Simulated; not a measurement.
# LuRu3B2 (LuB2Ru3-type): exact exchange against the cheap answer

Aim: see how the gap and pressure of LuRu3B2 (LuB2Ru3-type) move with the amount and range of exact exchange, and what each run costs.

Computed with an electronic-structure code (DFT at several levels, plane waves, PAW, unless a step's input says otherwise).

## Step 1: The system as given

It takes space group P6/mmm (No. 191, hexagonal). The conventional cell has a = 5.447 Å, b = 5.447 Å, c = 3.008 Å, α = 90.00°, β = 90.00°, γ = 120.00°. Lu (site symmetry 6/mmm) is surrounded by 2 Lu at 3.01 Å and 12 Ru at 3.11 Å and 6 B at 3.14 Å. Ru (site symmetry mmm) is surrounded by 4 B at 2.18 Å.

Structure file:

```
CELL_PARAMETERS angstrom
5.44653 0.00000 0.00000
-2.72327 4.71683 0.00000
0.00000 0.00000 3.00766
ATOMIC_POSITIONS crystal
Lu 0.00000 0.00000 0.00000
B 0.33333 0.66667 0.00000
B 0.66667 0.33333 0.00000
Ru 0.50000 0.00000 0.50000
Ru 0.50000 0.50000 0.50000
Ru 0.00000 0.50000 0.50000
```

An earlier run on this cell at PBE gave 3.02 GPa at 12.878 Å³/atom (6×6×8 mesh), metallic. The cell is compressed at this level.

All runs below keep this geometry.

Levels to run, all on a 4×4×6 mesh: PBE; PBE0 form (fraction 0.4); LC-ωPBE; B3LYP. Hardware: 8 threads of Arm Neoverse V2, shared host.

## Step 2: PBE

Input file input.yaml:

```yaml
crystal:
  lattice:
    - [5.446531626, 0.0, 0.0]
    - [-2.723265813, 4.7168347507, 0.0]
    - [0.0, 0.0, 3.0076616615]
  atoms:
    - { symbol: Lu, position: [0.0, 0.0, 0.0] }
    - { symbol: B, position: [0.3333333333, 0.6666666667, 0.0] }
    - { symbol: B, position: [0.6666666667, 0.3333333333, 0.0] }
    - { symbol: Ru, position: [0.5, 0.0, 0.5] }
    - { symbol: Ru, position: [0.5, 0.5, 0.5] }
    - { symbol: Ru, position: [0.0, 0.5, 0.5] }
basis:
  ecutwfc: 420
  ecutrho_ratio: 4
kpoints:
  mp_grid: { grid: [4, 4, 6] }
hamiltonian:
  xc: pbe
scf:
  occupations: { method: gaussian, width: 0.05 }
output:
  forces: true
  stress: true
  eigenvalues: true
  populations: true
  hubbard: { sites: [{ species: Lu, l: f }] }
  write_density: true
  write_potential: true
  elf: true
  volumetric_format: npy
```

Run with:

```bash
dft run input.yaml --threads 8 --pin off --max-ram 12288MiB --backend cpu --events-out ev --progress --plain --runs-dir out
```

The program printed (excerpt; [...] marks lines left out):

```text
Warning: RAYON_NUM_THREADS=8 ignored (pool sized by the plan → 8); use --threads N
Lu: projections on atomic orbitals take those of the free atom [Kr 4d10] 4f14 5s2 5p6 5d1 6s2, of charge +0.00 (hamiltonian.pseudopotentials.projection_atoms); the dataset's partial waves leave at most 5.1e-5 of an orbital's norm unspanned inside its sphere
[...]
Pseudopotentials: kind: paw
Pseudopotential: Lu, paw, valence charge 25, recommended cutoff 420 eV (normal), Lu.paw
Pseudopotential: B, paw, valence charge 3, recommended cutoff 420 eV (normal), B.paw
Pseudopotential: Ru, paw, valence charge 16, recommended cutoff 420 eV (normal), Ru.paw
Functional definition: PBE
[...]
Crystal: 6 atoms, lattice volume = 77.268 Å³
[...]
        3.526150       0.000000       0.000000
        0.000000       3.526150      -0.000000
        0.000000      -0.000000       2.129455
  P = ⅓ Tr σ = 3.0606 GPa (30.606 kbar)
--- Band table (eV; the first three rows and the last of 16) ---
[...]
--- Löwdin populations: 6 sites ---
  site symbol       q [e]
     0     Lu     24.6012
     1      B      3.5636
     2      B      3.5636
     3     Ru     15.6882
     4     Ru     15.6882
     5     Ru     15.6882
  spilling = 0.002620 (of n_electrons = 79.000000)
--- Occupation matrices: 1 shell (Löwdin-built; ε = 2.00e-2, provisional) ---
  Lu0 f_4F: site group D6h (6/mmm)
  Lu0 f_4F -      Tr n = 6.9938  λ = 0.998 0.999 0.999 0.999 0.999 0.999 1.000  [7× z3 0.14 E1u(0.29)]
  Tr n, λ and their labels are of the run-group-symmetrised matrices; stabiliser: 48 of 48 elements of G0×{1,Θ} (closed), max defect 6.8e-15 at τ = 4.2e-3
```

It took 1.1 s on 8 threads of Arm Neoverse V2, shared host; peak memory 0.52 GiB.

In short: volume 12.878 Å³/atom, pressure 3.06 GPa, no gap.

Density in a lattice plane of the grid's cell (edges 5.45 and 5.45 Å, at 0.000 of the third edge), which holds Lu and B.

Ten even steps from ' ' (0.14 e/Å³) to '@' (47.44 e/Å³):
```
**--..                                    ..--**
::                                        ..::::
                                                
                                                
                                                
                                                
                                                
                                                
                                                
                                                
                                                
                                                
                                                
                                                
                                                
                                                
                                                
::::::..                                        
****--..                                    ..--
@@##--                                      --##
```
Columns run along the first of these edges and rows up along the second, over one cell in 24 and 20 even steps from the bottom left corner. Atoms in the plane (fractional): Lu at (0.00, 0.00), B at (0.33, 0.67), B at (0.67, 0.33).

ELF in the same plane.

Ten even steps from '0' (0.01) to '9' (0.86):
```
999620123444443321027999
985201234556554310037999
741012456777654310026888
210124566667764310012443
012346653235664321000000
223466510025754322110011
334576200147654332222222
345676211477543334444433
345676546775444455555544
445676667654445676667654
344555555444457764567654
333444443334577411267654
322222223345674100267543
211001122345752001566432
000000012346653235664321
234421001346776666542101
788862001345677765421014
999973001345565543210258
999972012334444432102699
999851012333433321015899
```
Columns run along the first of these edges and rows up along the second, over one cell in 24 and 20 even steps from the bottom left corner. Atoms in the plane (fractional): Lu at (0.00, 0.00), B at (0.33, 0.67), B at (0.67, 0.33).

Both are smooth fields of the valence electrons: close to the nuclei they are not physical.

Outside the cores ELF peaks at 0.68 beside B, off the lines to its neighbours, 0.7 Å from B.

[end of part 1 of 4]
